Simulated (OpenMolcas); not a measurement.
# Rh³⁺ among point charges: CASSCF and CASPT2 levels and susceptibility, part 2 of 2

Aim: the splitting of the states of Rh³⁺ in the field of 5 point charges, its lowest levels with spin-orbit coupling and its magnetic susceptibility.

OpenMolcas 26.06; ANO-RCC-VTZP, DKH2, active space 6 electrons in 5 orbitals (4d), orbitals: per spin and parity. Surroundings: 5 point charges of -1.6 e arranged as a square pyramid (C4v), 1.78 Å from the ion, with the axial distance 1.922 Å.

## 7. CASPT2: IPEA 0.25, imaginary shift 0.1 (closed shells correlated: 4s 4p)

Contents of a.inp:

```
>>> COPY JOB001 $Project.JobIph
&CASPT2
Multistate=5 1 2 3 4 5
NoMult
Frozen=14
IPEA=0.25
Imaginary=0.1
MaxIter=60
WThr=0.0 0.3 0.05
PrWF=0.5
NoMix
>>> COPY JOB002 $Project.JobIph
&CASPT2
Multistate=45 1 2 3 4 5 6 7 8 9 10 11 12 13 14 15 16 17 18 19 20 21 22
23 24 25 26 27 28 29 30 31 32 33 34 35 36 37 38 39 40 41 42 43 44 45
NoMult
Frozen=14
IPEA=0.25
Imaginary=0.1
MaxIter=60
WThr=0.0 0.3 0.05
PrWF=0.5
NoMix
>>> COPY JOB003 $Project.JobIph
&CASPT2
Multistate=50 1 2 3 4 5 6 7 8 9 10 11 12 13 14 15 16 17 18 19 20 21 22
23 24 25 26 27 28 29 30 31 32 33 34 35 36 37 38 39 40 41 42 43 44 45 46
47 48 49 50
NoMult
Frozen=14
IPEA=0.25
Imaginary=0.1
MaxIter=60
WThr=0.0 0.3 0.05
PrWF=0.5
NoMix
```

Log, cut to the lines that bear on the results:

```text
[...]
      Active orbitals                            5
[...]
      E2 (Variational):          -0.4290361160
      Total energy:           -4786.1163114440
[...]
::    CASPT2 Root  1     Total energy:  -4786.11631144
::    CASPT2 Root  2     Total energy:  -4786.10145621
[...]
::    CASPT2 Root 27     Total energy:  -4785.92514330
::    CASPT2 Root 28     Total energy:  -4785.92929000
::    CASPT2 Root 29     Total energy:  -4785.92928999
::    CASPT2 Root 30     Total energy:  -4785.91807184
```

Time for this run: 34 s (1 thread of Arm Neoverse V1, shared host).

SS-CASPT2: lowest energy less the reference's lowest, -0.4290 hartree; reference weights 0.909 to 0.935.

Spin-free states:

| state | degeneracy | E (cm-1) | free-ion L (%) |
| --- | --- | --- | --- |
| quintet | 1 | 0 | D (100) |
| quintet | 2 | 3262 | D (100) |
| triplet | 1 | 10757 | G (39) |
| quintet | 1 | 11413 | D (100) |
| triplet | 2 | 12023 | H (44) |
| triplet | 1 | 12309 | H (46) |
| triplet | 2 | 14565 | H (53) |
| singlet | 1 | 18693 | D (49) |
| triplet | 1 | 18735 | H (76) |
| triplet | 1 | 19501 | G (44) |
| triplet | 2 | 19701 | G (38) |
| triplet | 1 | 20825 | F (53) |
| singlet | 1 | 20872 | I (54) |
| triplet | 1 | 20902 | H (52) |
| triplet | 2 | 21152 | H (63) |
| triplet | 2 | 21337 | F (52) |
| singlet | 2 | 21889 | I (50) |
| singlet | 1 | 22028 | I (83) |
| quintet | 1 | 22560 | D (100) |
| triplet | 1 | 22724 | G (81) |
| triplet | 1 | 22875 | H (63) |
| singlet | 2 | 22929 | I (45) |
| singlet | 1 | 23338 | I (50) |
| singlet | 1 | 23413 | G (53) |

With spin-orbit coupling:

```json
{"E (cm-1)": "0", "Degeneracy": "1", "2S+1": "5", "g": ""}
{"E (cm-1)": "100", "Degeneracy": "2", "2S+1": "5", "g": "0.00 0.00 3.89"}
{"E (cm-1)": "410", "Degeneracy": "1", "2S+1": "5", "g": ""}
{"E (cm-1)": "420", "Degeneracy": "1", "2S+1": "5", "g": ""}
{"E (cm-1)": "3080", "Degeneracy": "2", "2S+1": "5", "g": "0.00 0.00 9.91"}
{"E (cm-1)": "3440", "Degeneracy": "1", "2S+1": "5", "g": ""}
{"E (cm-1)": "3510", "Degeneracy": "1", "2S+1": "5", "g": ""}
{"E (cm-1)": "3890", "Degeneracy": "2", "2S+1": "5", "g": "0.00 0.00 2.22"}
{"E (cm-1)": "4160", "Degeneracy": "1", "2S+1": "5", "g": ""}
{"E (cm-1)": "4480", "Degeneracy": "1", "2S+1": "5", "g": ""}
{"E (cm-1)": "4730", "Degeneracy": "2", "2S+1": "5", "g": "0.00 0.00 5.82"}
{"E (cm-1)": "10360", "Degeneracy": "1", "2S+1": "3", "g": ""}
{"E (cm-1)": "10480", "Degeneracy": "2", "2S+1": "3", "g": "0.00 0.00 1.65"}
{"E (cm-1)": "10820", "Degeneracy": "1", "2S+1": "3", "g": ""}
{"E (cm-1)": "11410", "Degeneracy": "1", "2S+1": "5", "g": ""}
{"E (cm-1)": "11470", "Degeneracy": "1", "2S+1": "5", "g": ""}
{"E (cm-1)": "11730", "Degeneracy": "2", "2S+1": "5", "g": "0.00 0.00 3.06"}
{"E (cm-1)": "11960", "Degeneracy": "1", "2S+1": "5", "g": ""}
{"E (cm-1)": "12550", "Degeneracy": "2", "2S+1": "3", "g": "0.00 0.00 0.76"}
{"E (cm-1)": "12910", "Degeneracy": "1", "2S+1": "3", "g": ""}
{"E (cm-1)": "12950", "Degeneracy": "1", "2S+1": "3", "g": ""}
{"E (cm-1)": "13010", "Degeneracy": "1", "2S+1": "3", "g": ""}
{"E (cm-1)": "14160", "Degeneracy": "1", "2S+1": "3", "g": ""}
{"E (cm-1)": "14310", "Degeneracy": "2", "2S+1": "3", "g": "0.00 0.00 0.59"}
```

Powder χT (cm³ K/mol): 0.12 at 2 K, 0.30 at 5 K, 0.61 at 10 K, 1.21 at 20 K, 2.66 at 50 K, 3.54 at 100 K, 3.82 at 150 K, 3.95 at 200 K, 4.02 at 250 K, 4.07 at 300 K.

## 8. The methods side by side

A. CASSCF
B. SS-CASPT2, IPEA 0.25, imaginary shift 0.1 (closed shells correlated: 4s 4p)

| method | ground state | first state of that spin (cm-1) | first gap with spin-orbit (cm-1) | χT at 300 K |
| --- | --- | --- | --- | --- |
| A | quintet | quintet 1839 | 99.9 | 4.52 |
| B | quintet | quintet 3262 | 101.3 | 4.07 |

## 9. What came out

The summary covers parts 1 to 2.

| quantity | value |
| --- | --- |
| method | SS-CASPT2, IPEA 0.25, imaginary shift 0.1 (closed shells correlated: 4s 4p) |
| spin-free ground state | quintet, 1-fold in its orbital part |
| first state of the same spin within the active space | quintet at 3260 cm⁻¹ |
| lowest level | 1-fold |
| next level | 101.3 cm⁻¹ |
| χT at 300 K | 4.07 cm³ K/mol |
| effective moment at 300 K | 5.71 μB |

Cost by method:

| method | time of its own steps | time with the reference |
| --- | --- | --- |
| A. CASSCF | 32 s | 32 s |
| B. SS-CASPT2, IPEA 0.25, imaginary shift 0.1, +4s 4p | 34 s | 66 s |

Times are of one thread on a shared host.

In words: The spin-free ground state (quintet) comes to 100 % from free-ion D terms and keeps the highest spin of the shell. χT at 300 K is 4.07, against 3.01 cm³ K/mol for the spin alone, so orbital moment adds to it. An active space of the d shell alone favours high spin; real ions in strong fields can be low spin. The field of point charges can differ much from that of real complexes. With metal d orbitals alone active, the gaps between spin states are rough; where two lie within a few thousand cm-1, their order is open. Point charges carry no covalency, so the field is a model and not that of real ligands.
